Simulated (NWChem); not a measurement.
**M06-2X/def2-TZVPD run of AsH3 (arsine)**

Aim: the vertical ionisation energy of AsH3 (arsine) at M06-2X/def2-TZVPD, from 2 runs. 

The calculation is run with NWChem 7.3.0.

**The experiment to reproduce.**

NIST CCCBDB quotes, for the gas: dipole moment 0.2 D.

How close the calculation comes is told below.

## 1. The structure to begin with

The species is AsH3 (4 atoms), meant as a singlet with charge 0. As SMILES, `[AsH3]`. The coordinates come from a PBE0-D4/def2-TZVP relaxation.

Bond lengths: As1–H2 1.522 Å, As1–H3 1.522 Å, As1–H4 1.522 Å. Angles: H2–As1–H3 92.0°, H2–As1–H4 92.0°, H3–As1–H4 92.0°.

## 2. The energy at M06-2X/def2-TZVPD

ash3.nw reads:

```
start ash3
memory stack 880 mb heap 220 mb global 1100 mb
geometry units angstrom noautosym nocenter noautoz
As      -0.215800       0.487600      -0.346000
H        0.349900       0.630300       1.059400
H       -1.068000      -0.705500       0.061100
H        0.933900      -0.412500      -0.774500
end
basis spherical bse
* library def2-TZVPD
end
dft
xc m06-2x
mult 1
grid fine
convergence energy 1e-08
maxiter 100
mulliken
noprint "final vectors analysis"
end
task dft energy
```

Command:

```
$ nwchem ash3.nw > ash3.out
```

The log of the run:

```text
[...]
          Wavefunction type:  closed shell.
          No. of atoms     :     4
          No. of electrons :    36
[...]
          Charge           :     0
          Spin multiplicity:     1
[...]
          AO basis - number of functions:    81
[...]
              XC Information
              --------------
                       M06-2X Method XC Functional
                     Hartree-Fock (Exact) Exchange  0.540
                        M06-2X Exchange Functional  1.000
                      M06-2X Correlation Potential  1.000
[...]
 d= 0,ls=0.0,diis     1  -2237.6508937726 -2.27D+03  4.80D-03  4.59D-01     1.7
[...]
 d= 0,ls=0.0,diis     8  -2237.6613242594 -3.42D-09  9.34D-07  4.67D-10     9.9
         Total DFT energy =    -2237.661324259368
      One electron energy =    -3186.674010640354
           Coulomb energy =      998.056924748293
    Exchange-Corr. energy =      -84.197418850162
 Nuclear repulsion energy =       35.153180482855
[...]
      Total Density - Mulliken Population Analysis
     ---------------------------------------------
    Atom       Charge   Shell Charges
 -----------   ------   -------------------------------------------------------
    1 As  33    33.59   2.00  2.00  1.14  0.80  0.90  1.06  0.06  5.99  5.76  0.37  1.82  1.47  8.95  1.03  0.06  0.12  0.02  0.01
    2 H    1     0.80   0.24  0.50  0.06  0.01 -0.01
    3 H    1     0.80   0.24  0.50  0.06  0.01 -0.01
    4 H    1     0.80   0.24  0.50  0.06  0.01 -0.01
[...]
```

It took 11 s on 1 thread of Intel Xeon 6975P-C (Granite Rapids), shared host; peak memory 0.11 GiB.

## 3. The doublet cation at the same level

test.nw reads:

```
start test
title "AsH3"
memory stack 880 mb heap 220 mb global 1100 mb
charge 1

geometry units au noautosym nocenter noautoz
  As -0.40780290  0.92143046 -0.65384524
  H   0.66121517  1.19109438  2.00197586
  H  -2.01822750 -1.33320178  0.11546227
  H   1.76481523 -0.77951203 -1.46359288
end

basis spherical bse
  As library def2-TZVPD
  H library def2-TZVPD
end

dft
  xc m06-2x
  mult 2
  grid fine
  convergence energy 1e-08
  maxiter 100
  mulliken
  noprint "final vectors analysis"
end

task dft energy
```

Command:

```
$ nwchem test.nw > test.out
```

The log of the run:

```text
[...]
          Wavefunction type:  spin polarized.
          No. of atoms     :     4
          No. of electrons :    35
[...]
          Charge           :     1
          Spin multiplicity:     2
[...]
          AO basis - number of functions:    81
[...]
              XC Information
              --------------
                       M06-2X Method XC Functional
                     Hartree-Fock (Exact) Exchange  0.540
                        M06-2X Exchange Functional  1.000
                      M06-2X Correlation Potential  1.000
[...]
 d= 0,ls=0.0,diis     1  -2236.7564370828 -2.27D+03  1.75D-02  4.12D+00     2.1
[...]
 d= 0,ls=0.0,diis    10  -2237.2854724861 -6.74D-09  9.81D-07  1.43D-09    16.4
[...]
         Total DFT energy =    -2237.285472486074
      One electron energy =    -3174.893112801943
           Coulomb energy =      986.375244417929
    Exchange-Corr. energy =      -83.920782014180
 Nuclear repulsion energy =       35.153177912120
[...]
      Total Density - Mulliken Population Analysis
     ---------------------------------------------
    Atom       Charge   Shell Charges
 -----------   ------   -------------------------------------------------------
    1 As  33    33.10   2.00  2.00  1.14  0.80  0.93  0.94  0.02  5.99  5.76  0.38  1.80  1.16  8.95  1.03  0.06  0.10  0.03  0.01
    2 H    1     0.63   0.22  0.47 -0.02  0.01 -0.04
    3 H    1     0.63   0.22  0.47 -0.02  0.01 -0.04
    4 H    1     0.63   0.22  0.47 -0.02  0.01 -0.04
[...]
      <S2> =      0.7526 (Exact =     0.7500)
[...]
```

Wall time 17 s (1 thread of Intel Xeon 6975P-C (Granite Rapids), shared host); peak memory 0.11 GiB.

## 4. Outcome

Level: M06-2X/def2-TZVPD.

```
                                          quantity           value
                        singlet AsH3: total energy  -2237.66132 Eh
                       singlet AsH3: dipole moment          0.36 D
                      doublet cation: total energy  -2237.28547 Eh
                              doublet cation: ⟨S²⟩           0.753
vertical ionisation energy (to the doublet cation)       10.227 eV
```

**Reading.** The vertical ionisation energy comes to 10.23 eV (236 kcal/mol). At M06-2X/def2-TZVPD: The measured dipole moment is 0.20 D (NIST CCCBDB); the computed value is 0.16 D (78 %) too high. Mulliken charges (doublet cation) run from -0.10 on As1 to +0.37 on H2; in a basis this large or diffuse they mean little.
